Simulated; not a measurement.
# LaGaO3: relaxation and properties, part 2 of 3

Aim: for LaGaO3, find the equilibrium cell, compute bands, density of states and charges and locate the band edges and the effective masses.

DFT PBE, scalar-relativistic, plane waves, PAW. The steps go on from the part before.

**4. Static run: bands, density of states and charges**

input.yaml

```yaml
crystal:
  lattice:
    - [5.5864260318, 0.0, 0.0]
    - [0.0, 7.8780517218, 0.0]
    - [0.0, 0.0, 5.5597968037]
  atoms:
    - { symbol: La, position: [0.9670361937, 0.25, 0.0077238734] }
    - { symbol: La, position: [0.0329638063, 0.75, 0.9922761266] }
    - { symbol: La, position: [0.5329638063, 0.75, 0.5077238734] }
    - { symbol: La, position: [0.4670361937, 0.25, 0.4922761266] }
    - { symbol: Ga, position: [0.0, 0.0, 0.5] }
    - { symbol: Ga, position: [0.0, 0.5, 0.5] }
    - { symbol: Ga, position: [0.5, 0.0, 0.0] }
    - { symbol: Ga, position: [0.5, 0.5, 0.0] }
    - { symbol: O, position: [0.7159996446, 0.041093451, 0.2830684537] }
    - { symbol: O, position: [0.2840003554, 0.541093451, 0.7169315463] }
    - { symbol: O, position: [0.7840003554, 0.958906549, 0.7830684537] }
    - { symbol: O, position: [0.2159996446, 0.458906549, 0.2169315463] }
    - { symbol: O, position: [0.2840003554, 0.958906549, 0.7169315463] }
    - { symbol: O, position: [0.7159996446, 0.458906549, 0.2830684537] }
    - { symbol: O, position: [0.2159996446, 0.041093451, 0.2169315463] }
    - { symbol: O, position: [0.7840003554, 0.541093451, 0.7830684537] }
    - { symbol: O, position: [0.515109186, 0.25, 0.9236472896] }
    - { symbol: O, position: [0.484890814, 0.75, 0.0763527104] }
    - { symbol: O, position: [-0.015109186, 0.75, 0.4236472896] }
    - { symbol: O, position: [1.015109186, 0.25, 0.5763527104] }
basis:
  ecutwfc: 420
kpoints:
  mp_grid: { grid: [4, 4, 4] }
  band_path:
    path:
      - [[0.0, 0.0, 0.0], [0.5, 0.0, 0.0], [0.5, 0.5, 0.0], [0.0, 0.5, 0.0], [0.0, 0.0, 0.0], [0.0, 0.0, 0.5], [0.5, 0.0, 0.5], [0.5, 0.5, 0.5], [0.0, 0.5, 0.5], [0.0, 0.0, 0.5]]
      - [[0.5, 0.0, 0.0], [0.5, 0.0, 0.5]]
      - [[0.0, 0.5, 0.0], [0.0, 0.5, 0.5]]
      - [[0.5, 0.5, 0.0], [0.5, 0.5, 0.5]]
    npoints: 10
hamiltonian:
  xc: pbe
scf:
  occupations: { method: gaussian, width: 0.02 }
  n_extra_bands: 50
output:
  forces: true
  stress: true
  eigenvalues: true
  populations: true
  dos: { projected: true, de: 0.02, nscf_kmesh: { grid: [6, 6, 6] } }
  bader: false
  write_density: true
  write_potential: true
  elf: true
  volumetric_format: npy
```

Run with:

```
dft run input.yaml --threads 8 --pin off --max-ram 22528MiB --backend cpu --events-out ev --progress --plain --runs-dir out
```

Log:

```text
Warning: RAYON_NUM_THREADS=8 ignored (pool sized by the plan → 8); use --threads N
La: projections on atomic orbitals take those of the free atom [Kr 4d10] 4f0 5s2 5p6 5d1 6s2, of charge +0.00 (hamiltonian.pseudopotentials.projection_atoms); the dataset's partial waves leave at most 1.9e-5 of an orbital's norm unspanned inside its sphere
scf.n_extra_bands = 50 over 84 filled bands (N_el = 168.0): the run solves 134 bands
Engine: dft, x86_64-unknown-linux-gnu
Pseudopotentials: kind: paw
Pseudopotential: La, paw, valence charge 11, recommended cutoff 420 eV (normal), La.paw
Pseudopotential: Ga, paw, valence charge 13, recommended cutoff 420 eV (normal), Ga.paw
Pseudopotential: O, paw, valence charge 6, recommended cutoff 420 eV (normal), O.paw
Functional definition: PBE
  parameter kappa = 0.804
  parameter beta = 0.06672455060314922
  exchange = pbe_x(kappa = kappa, mu = beta*pi^2/3)
  correlation = pbe_c(beta = beta)
Crystal: 20 atoms, lattice volume = 244.688 Å³
Basis set: ecut = 420 eV, 4823 PW (Γ), exchange–correlation on 80×108×80 points (8 copies of the dense FFT grid, shifted against one another)
Bands: 134, of which v1, the nominal top of the filled ones, is band 84 counted from 1 (83 counted from 0)
Symmetry: 8 space group operations
Space group: Pnma (ITA 62), of the structure as read, at distance tolerance 6.3e-5 Å
k-points: 27 of 64
Non-local potential: La, projectors of the file, l = 0: 3, l = 1: 2, l = 2: 2, l = 3: 3
Non-local potential: Ga, projectors of the file, l = 0: 2, l = 1: 2, l = 2: 3, l = 3: 1
Non-local potential: O, projectors of the file, l = 0: 2, l = 1: 2, l = 2: 1
PAW form: soft (Blöchl's): semilocal exchange-correlation on the pseudo side does not see the compensation charge
PAW one-centre angular grid: La, 590 points (default); XC on 64 Gauss nodes
PAW one-centre angular grid: Ga, 590 points (default); XC on 64 Gauss nodes
PAW one-centre angular grid: O, 110 points (default); XC on 64 Gauss nodes
Initial density: superposition of atomic densities (neutral atoms: chi_scale 0, normalization atom), corrected by the library's trained network
Initial wavefunctions: pseudopotential atomic-orbital guess
Functional: x = pbe(κ = 0.804, μ = 0.2195149727645171), c = pbe(β = 0.06672455060314922)
SCF iter   1: F=—  HF=-46965.039259 eV  |F-HF|=—  |Δ(HF+E_count)|=         —  Δρ=2.45e-3  dr2=4.68e-3  ethr=1.77e-3  ⟨swp⟩=5.1  Hψ=13697  notcnv=0  defer=219
preconditioner: auto → Resta (q_TF=auto, 2.563 Å⁻¹)  ε∞=4.9  [insulator: Δε(μ)=3.323 eV  Ē_g=15.539 eV  σ=0.020 eV  W_gap=1.00  n_scr=66 (ndim 8)  ℏωp=30.8 eV  f_vac=0.000  D(μ)=0.00/eV (n_scr^D=0)  ε∞_Penn≈4.9]
SCF iter   2: F=—  HF=-46965.042524 eV  |F-HF|=—  |Δ(HF+E_count)|=   3.26e-3  Δρ=1.30e-3  dr2=1.06e-3  ethr=2.79e-6  ⟨swp⟩=2.0  Hψ=6822  notcnv=0  defer=754
SCF iter   3: F=—  HF=-46965.044194 eV  |F-HF|=—  |Δ(HF+E_count)|=   1.67e-3  Δρ=4.81e-4  dr2=3.58e-4  ethr=6.29e-7  ⟨swp⟩=2.0  Hψ=4868  notcnv=0  defer=754
SCF iter   4: F=—  HF=-46965.044266 eV  |F-HF|=—  |Δ(HF+E_count)|=   7.28e-5  Δρ=8.45e-5  dr2=1.11e-5  ethr=2.13e-7  ⟨swp⟩=2.3  Hψ=4817  notcnv=0  defer=754
SCF iter   5: F=—  HF=-46965.044248 eV  |F-HF|=—  |Δ(HF+E_count)|=   1.86e-5  Δρ=5.22e-5  dr2=5.53e-6  ethr=6.60e-9  ⟨swp⟩=2.0  Hψ=4994  notcnv=0  defer=754
SCF iter   6: F=—  HF=-46965.044248 eV  |F-HF|=—  |Δ(HF+E_count)|=   3.73e-7  Δρ=1.12e-5  dr2=2.40e-7  ethr=3.29e-9  ⟨swp⟩=2.0  Hψ=4664  notcnv=0  defer=754
SCF iter   7: F=-46965.044248 eV  HF=-46965.044248 eV  |F-HF|=1.66e-8  |Δ(HF+E_count)|=   1.29e-7  Δρ=4.33e-6  dr2=3.07e-8  ethr=5.95e-11  ⟨swp⟩=12.4  Hψ=23016  notcnv=0
SCF 1 converged in 7 iterations: F = -46965.044248 eV  dr2 = 3.07e-8
NSCF: frozen V_eff on 124 k-points
NSCF: frozen V_eff on 64 k-points
SCF converged after 7 iterations
Free energy (F): -46965.044248 eV
Harris-Foulkes:  -46965.044248 eV  (|F-HF|=1.66e-8)
Internal energy: -46965.044248 eV  (E = F + TS)
E sigma→0 (E₀):  -46965.044248 eV
Fermi energy:    12.215687 eV
--- Per-component energies (eV) ---
  E_band       = 164.520144
  E_kinetic    = 3342.395191
  E_local      = -12008.379134  (includes V_loc(G=0)·N_el)
  E_nonlocal   = 2695.846020
  E_hartree    = 5246.722585
  E_xc         = -1719.339802
  E_vxc        = -1954.816147  (∫ρ·V_xc dr)
  E_paw        = -31562.963426  (= ΣΔE_a)
  E_vpaw       = -2404.005537  (= ΣTr[D̂ρ^β])
  E_aug_tail   = 0.028459  (compensation charges beyond the density's cutoff)
  E_ewald      = -12959.354141
  E_smearing   = -0.000000  (= −TS)
  E_closure    = 0.000000  (closes the sum)
  Σ components = -46965.044248   (vs F -46965.044248, Δ=0.00e0)
--- Forces (eV/Å), atoms counted from 1 ---
  atom   1  La     0.00036566    -0.00000000     0.00000139
  atom   2  La    -0.00036566     0.00000000    -0.00000139
  atom   3  La    -0.00036566    -0.00000000     0.00000139
  atom   4  La     0.00036566     0.00000000    -0.00000139
  atom   5  Ga    -0.00000000     0.00000000    -0.00000000
  atom   6  Ga    -0.00000000     0.00000000    -0.00000000
  atom   7  Ga    -0.00000000     0.00000000     0.00000000
  atom   8  Ga     0.00000000     0.00000000     0.00000000
  atom   9  O     -0.00098255     0.00007073    -0.00107297
  atom  10  O      0.00098255     0.00007073     0.00107297
  atom  11  O      0.00098255    -0.00007073    -0.00107297
  atom  12  O     -0.00098255    -0.00007073     0.00107297
  atom  13  O      0.00098255    -0.00007073     0.00107297
  atom  14  O     -0.00098255    -0.00007073    -0.00107297
  atom  15  O     -0.00098255     0.00007073     0.00107297
  atom  16  O      0.00098255     0.00007073    -0.00107297
  atom  17  O      0.00106158     0.00000000     0.00031007
  atom  18  O     -0.00106158    -0.00000000    -0.00031007
  atom  19  O     -0.00106158    -0.00000000     0.00031007
  atom  20  O      0.00106158     0.00000000    -0.00031007
  max |Σ_I F_I| component: 6.51e-19 eV/Å
--- Stress (GPa, compression-positive) ---
        0.016750       0.000000       0.000000
        0.000000       0.010574       0.000000
        0.000000       0.000000       0.009483
  P = ⅓ Tr σ = 0.0123 GPa (0.123 kbar)
--- Band table (eV; the first three rows and the last of 27) ---
  k-point 0: bands = ["-19.4161", "-19.3572", "-19.2925", "-19.2494", "-7.3198", "-6.8529", "-6.6177", "-6.4804", "-6.4447", "-6.2422", "-5.9922", "-5.9613", "-5.9276", "-5.8957", "-5.7532", "-5.7458", "-3.4070", "-3.2960", "-3.2336", "-3.1075", "-2.9018", "-2.8927", "-2.8637", "-2.8600", "-2.8006", "-2.4906", "-2.3391", "-2.2688", "-2.2655", "-2.2616", "-2.0860", "-2.0626", "-2.0353", "-2.0295", "-2.0166", "-1.9981", "-1.9973", "-1.9890", "-1.9759", "-1.9663", "-1.9497", "-1.9486", "-1.9477", "-1.7578", "-1.6976", "-1.1812", "-1.1579", "-1.0503", "3.0576", "4.8845", "6.3802", "6.4426", "6.4680", "6.5042", "6.6766", "6.7795", "7.1941", "7.3672", "7.9855", "8.4157", "8.6732", "8.8534", "8.9770", "9.0363", "9.0703", "9.1074", "9.2739", "9.3943", "9.4011", "9.4116", "9.5243", "9.5432", "9.6115", "9.7375", "9.8316", "9.8973", "10.0020", "10.0848", "10.1309", "10.2632", "10.3360", "10.3572", "10.3817", "10.4400", "13.8824", "15.2824", "15.2914", "15.2959", "15.3376", "15.3706", "15.3718", "15.4140", "15.4144", "15.4386", "15.4681", "15.4798", "15.4860", "15.5111", "15.5482", "15.5874", "15.5945", "15.5947", "15.6519", "15.6554", "15.6758", "15.7059", "15.7209", "15.7338", "15.7755", "15.7854", "15.8034", "15.8522", "15.8751", "15.9905", "16.2535", "16.3194", "16.3467", "16.3746", "16.5180", "16.9919", "17.2762", "17.6703", "17.7238", "17.7421", "17.7872", "17.8390", "17.8740", "18.7028", "18.9720", "19.0995", "19.1247", "19.2209", "19.3190", "19.4823"]
  k-point 1: bands = ["-19.3975", "-19.3421", "-19.3084", "-19.2642", "-7.1740", "-6.9783", "-6.9376", "-6.4599", "-6.2901", "-6.2070", "-6.1858", "-6.0528", "-5.8750", "-5.8304", "-5.8229", "-5.7559", "-3.3049", "-3.2521", "-3.1079", "-3.0328", "-2.9744", "-2.9465", "-2.7234", "-2.6752", "-2.6430", "-2.5035", "-2.4828", "-2.2266", "-2.2262", "-2.1355", "-2.0296", "-2.0265", "-2.0111", "-2.0067", "-2.0050", "-1.9950", "-1.9857", "-1.9776", "-1.9763", "-1.9650", "-1.9589", "-1.9505", "-1.9288", "-1.7883", "-1.6592", "-1.3642", "-1.2697", "-1.1261", "3.3685", "4.9966", "5.2250", "6.0165", "6.6443", "6.8623", "6.9208", "7.0790", "7.6035", "7.8482", "7.9085", "8.0650", "8.2028", "8.7933", "8.7943", "8.8952", "9.0047", "9.0517", "9.1129", "9.2310", "9.3211", "9.3440", "9.4512", "9.5573", "9.6303", "9.7415", "9.8167", "9.9312", "9.9647", "9.9765", "10.0185", "10.1289", "10.2667", "10.2748", "10.3802", "10.4639", "14.3766", "15.2389", "15.2921", "15.3174", "15.3775", "15.3847", "15.4126", "15.4142", "15.4535", "15.4603", "15.4786", "15.4806", "15.4972", "15.5076", "15.5161", "15.5438", "15.5561", "15.5765", "15.5911", "15.6329", "15.6450", "15.6659", "15.6890", "15.7497", "15.7620", "15.7723", "15.7741", "15.8091", "15.8481", "16.1656", "16.4581", "16.5803", "16.6765", "16.7281", "17.0620", "17.1463", "17.4973", "17.5101", "17.6216", "17.7656", "17.7998", "18.3040", "18.3269", "18.3743", "18.8064", "18.8688", "18.9443", "19.0671", "19.1897", "19.4338"]
  k-point 2: bands = ["-19.3542", "-19.3542", "-19.3004", "-19.3004", "-7.0912", "-7.0912", "-6.7804", "-6.7804", "-6.3599", "-6.3599", "-6.0833", "-6.0833", "-5.8431", "-5.8431", "-5.7821", "-5.7821", "-3.1743", "-3.1743", "-3.1322", "-3.1322", "-2.9063", "-2.9063", "-2.5571", "-2.5571", "-2.4554", "-2.4554", "-2.4021", "-2.4021", "-2.1107", "-2.1107", "-2.0372", "-2.0372", "-2.0180", "-2.0180", "-1.9826", "-1.9826", "-1.9802", "-1.9802", "-1.9599", "-1.9599", "-1.9413", "-1.9413", "-1.7498", "-1.7498", "-1.5719", "-1.5719", "-1.3663", "-1.3663", "4.1680", "4.1680", "5.3341", "5.3341", "6.6919", "6.6919", "7.5363", "7.5363", "7.9346", "7.9346", "7.9498", "7.9498", "8.3617", "8.3617", "8.5668", "8.5668", "8.6671", "8.6671", "9.2274", "9.2274", "9.2725", "9.2725", "9.4594", "9.4594", "9.4932", "9.4932", "9.8125", "9.8125", "9.9727", "9.9727", "10.0292", "10.0292", "10.1964", "10.1964", "10.4962", "10.4962", "15.2814", "15.2814", "15.3309", "15.3309", "15.3879", "15.3879", "15.3906", "15.3906", "15.4258", "15.4258", "15.4846", "15.4846", "15.4920", "15.4920", "15.5010", "15.5010", "15.5347", "15.5347", "15.5899", "15.5899", "15.6083", "15.6083", "15.7573", "15.7573", "15.7578", "15.7578", "15.8263", "15.8263", "16.0838", "16.0838", "16.7681", "16.7681", "16.8885", "16.8885", "17.2658", "17.2658", "17.6295", "17.6295", "17.6692", "17.6692", "17.9451", "17.9451", "18.2225", "18.2225", "18.8265", "18.8265", "19.0741", "19.0741", "19.1860", "19.1860"]
  k-point 26: bands = ["-19.3255", "-19.3255", "-19.3255", "-19.3255", "-7.0928", "-7.0928", "-7.0928", "-7.0928", "-6.1876", "-6.1876", "-6.1876", "-6.1876", "-5.7722", "-5.7722", "-5.7722", "-5.7722", "-2.9642", "-2.9642", "-2.9642", "-2.9642", "-2.7543", "-2.7543", "-2.7543", "-2.7543", "-2.4165", "-2.4165", "-2.4165", "-2.4165", "-2.0161", "-2.0161", "-2.0161", "-2.0161", "-2.0057", "-2.0057", "-2.0057", "-2.0057", "-1.9850", "-1.9850", "-1.9850", "-1.9850", "-1.8464", "-1.8464", "-1.8464", "-1.8464", "-1.5393", "-1.5393", "-1.5393", "-1.5393", "5.2737", "5.2737", "5.2737", "5.2737", "6.7019", "6.7019", "6.7019", "6.7019", "7.7881", "7.7881", "7.7881", "7.7881", "8.1774", "8.1774", "8.1774", "8.1774", "8.8167", "8.8167", "8.8167", "8.8167", "9.2899", "9.2899", "9.2899", "9.2899", "9.4518", "9.4518", "9.4518", "9.4518", "9.9512", "9.9512", "9.9512", "9.9512", "10.3365", "10.3365", "10.3365", "10.3365", "15.3528", "15.3528", "15.3528", "15.3528", "15.4184", "15.4184", "15.4184", "15.4184", "15.5189", "15.5189", "15.5189", "15.5189", "15.5577", "15.5577", "15.5577", "15.5577", "15.6187", "15.6187", "15.6187", "15.6187", "15.6507", "15.6507", "15.6507", "15.6507", "15.7072", "15.7072", "15.7072", "15.7072", "17.0522", "17.0522", "17.0522", "17.0522", "17.4560", "17.4560", "17.4560", "17.4560", "17.7576", "17.7576", "17.7576", "17.7576", "18.2007", "18.2007", "18.2007", "18.2007", "18.9412", "18.9412", "18.9412", "18.9412", "19.5943", "19.5943"]
--- Löwdin populations: 20 sites ---
  site symbol       q [e]
     0     La      9.9016
     1     La      9.9016
     2     La      9.9016
     3     La      9.9016
     4     Ga     12.1305
     5     Ga     12.1305
     6     Ga     12.1305
     7     Ga     12.1305
     8      O      6.6179
     9      O      6.6179
    10      O      6.6179
    11      O      6.6179
    12      O      6.6179
    13      O      6.6179
    14      O      6.6179
    15      O      6.6179
    16      O      6.6100
    17      O      6.6100
    18      O      6.6100
    19      O      6.6100
  spilling = 0.002909 (of n_electrons = 168.000000)
```

Run time: 34 s. Hardware: 8 threads of Intel Xeon Platinum 8488C (Sapphire Rapids), shared host; peak memory 3.2 GiB.

By site:

```csv
atom,Löwdin electrons
La1,9.90
La2,9.90
La3,9.90
La4,9.90
Ga5,12.13
Ga6,12.13
Ga7,12.13
Ga8,12.13
O9,6.62
O10,6.62
O11,6.62
O12,6.62
O13,6.62
O14,6.62
O15,6.62
O16,6.62
O17,6.61
O18,6.61
O19,6.61
O20,6.61
```

The Löwdin counts miss 0.49 of the 168 electrons, which the atomic orbitals do not span, so they are no charges.

From bands.tsv, the levels nearest the gap at the path's corners, in eV from the valence-band top:

| point | band 81 | band 82 | band 83 | band 84 | band 85 | band 86 | band 87 | band 88 |
| --- | --- | --- | --- | --- | --- | --- | --- | --- |
| Γ | -0.21 | -0.19 | -0.17 | -0.11 | 3.33 | 4.73 | 4.74 | 4.75 |
| X | -0.40 | -0.40 | -0.16 | -0.16 | 4.76 | 4.76 | 4.79 | 4.79 |
| S | -0.29 | -0.29 | -0.29 | -0.29 | 4.79 | 4.79 | 4.79 | 4.79 |
| Y | -0.33 | -0.33 | -0.18 | -0.18 | 4.31 | 4.31 | 4.76 | 4.76 |
| Γ | -0.21 | -0.19 | -0.17 | -0.11 | 3.33 | 4.73 | 4.74 | 4.75 |
| Z | -0.35 | -0.35 | -0.05 | -0.05 | 4.73 | 4.73 | 4.78 | 4.78 |
| U | -0.34 | -0.34 | 0.00 | 0.00 | 4.80 | 4.80 | 4.80 | 4.80 |
| R | -0.21 | -0.21 | -0.21 | -0.21 | 4.80 | 4.80 | 4.80 | 4.80 |
| T | -0.20 | -0.20 | -0.05 | -0.05 | 4.75 | 4.75 | 4.78 | 4.78 |
| Z | -0.35 | -0.35 | -0.05 | -0.05 | 4.73 | 4.73 | 4.78 | 4.78 |
| X | -0.40 | -0.40 | -0.16 | -0.16 | 4.76 | 4.76 | 4.79 | 4.79 |
| U | -0.34 | -0.34 | 0.00 | 0.00 | 4.80 | 4.80 | 4.80 | 4.80 |
| Y | -0.33 | -0.33 | -0.18 | -0.18 | 4.31 | 4.31 | 4.76 | 4.76 |
| T | -0.20 | -0.20 | -0.05 | -0.05 | 4.75 | 4.75 | 4.78 | 4.78 |
| S | -0.29 | -0.29 | -0.29 | -0.29 | 4.79 | 4.79 | 4.79 | 4.79 |
| R | -0.21 | -0.21 | -0.21 | -0.21 | 4.80 | 4.80 | 4.80 | 4.80 |

Highest filled and lowest empty level along the path:

```
distance (1/Å)  highest filled (eV)  lowest empty (eV)
          0.00                -0.11               3.33
          0.22                -0.19               3.77
          0.45                -0.14               4.61
          0.64                -0.16               4.76
          0.80                -0.21               4.77
          0.96                -0.29               4.79
          1.19                -0.21               4.74
          1.41                -0.22               4.39
          1.60                -0.15               4.00
          1.76                -0.11               3.51
          1.92                -0.11               3.33
          2.15                -0.09               3.65
          2.37                -0.06               4.47
          2.60                -0.11               4.72
          2.82                -0.08               4.76
          3.05                 0.00               4.80
          3.21                -0.03               4.79
          3.37                -0.14               4.80
          3.56                -0.19               4.80
          3.79                -0.14               4.77
          4.01                -0.05               4.75
          4.17                -0.06               4.74
          4.33                -0.06               4.73
          4.47                -0.16               4.76
          4.69                -0.14               4.79
          4.92                -0.01               4.80
          5.09                -0.16               4.37
          5.31                -0.09               4.68
          5.54                -0.05               4.75
          5.71                -0.28               4.79
          5.94                -0.22               4.80
```

States per cell in windows of 1 eV, from dos.tsv and pdos.tsv (zero at the valence-band top):

| from | to | total | La 5d | La 4f | O 2p |
| --- | --- | --- | --- | --- | --- |
| -7 | -6 | 2.01 | 0.07 | 0.02 | 1.15 |
| -6 | -5 | 3.97 | 0.21 | 0.02 | 2.33 |
| -5 | -4 | 2.05 | 0.13 | 0.01 | 1.34 |
| -4 | -3 | 7.94 | 0.60 | 0.06 | 5.70 |
| -3 | -2 | 12.76 | 1.19 | 0.13 | 9.57 |
| -2 | -1 | 20.00 | 1.68 | 0.35 | 16.50 |
| -1 | 0 | 22.94 | 0.75 | 0.44 | 20.80 |
| 0 | 1 | 0.04 | 0.00 | 0.00 | 0.04 |
| 1 | 2 | 0.00 | 0.00 | 0.00 | 0.00 |
| 2 | 3 | 0.00 | 0.00 | 0.00 | 0.00 |
| 3 | 4 | 0.22 | 0.01 | 0.01 | 0.04 |
| 4 | 5 | 30.99 | 1.35 | 27.88 | 0.54 |
| 5 | 6 | 29.52 | 1.84 | 25.09 | 1.06 |
| 6 | 7 | 14.07 | 8.26 | 1.08 | 1.80 |
| 7 | 8 | 13.20 | 8.81 | 0.42 | 1.90 |

A further 96 or so states lie below the table's range.

Density in a lattice plane of the grid's cell (edges 7.88 and 5.56 Å, at 0.015 of the third edge), which holds La and Ga and O.

Ten even steps from '0' (0.05 e/Å³) to '9' (45.12 e/Å³):
```
000000000000000000000000
000000000000000000000000
000000000000000000000000
000000000000000000000000
000000100000000000000000
100001110000100000000000
930000000003930000000003
100000000000100000100000
000000000000000000000000
000000000000000000000000
000000000000000000000000
000000000000000000000000
000000000000000000000000
000000000000000000000000
```
Columns run along the first of these edges and rows up along the second, over one cell in 24 and 14 even steps from the bottom left corner. Atoms in the plane (fractional): La at (0.75, 0.99), Ga at (0.00, 0.50), Ga at (0.50, 0.50), O at (0.25, 0.58).

ELF in the same plane.

Ten even steps from '0' (0.02) to '9' (0.87):
```
001898689810001796369710
000278887200000279997200
100001210000110015751001
100147874100110000000001
111389898311111001210011
001387378310001147874110
201289898210201279897210
001147874110001387478310
111001210011111389898311
121000000012110147874101
222014641022210001210001
221179997112210278987201
101697579610102897579820
002894149820002993039920
```
Columns run along the first of these edges and rows up along the second, over one cell in 24 and 14 even steps from the bottom left corner. Atoms in the plane (fractional): La at (0.75, 0.99), Ga at (0.00, 0.50), Ga at (0.50, 0.50), O at (0.25, 0.58).

Both are smooth fields of the valence electrons: close to the nuclei they are not physical.

Outside the cores ELF peaks at 0.84 in the shell around O, 0.6 Å from O.

[end of part 2 of 3]
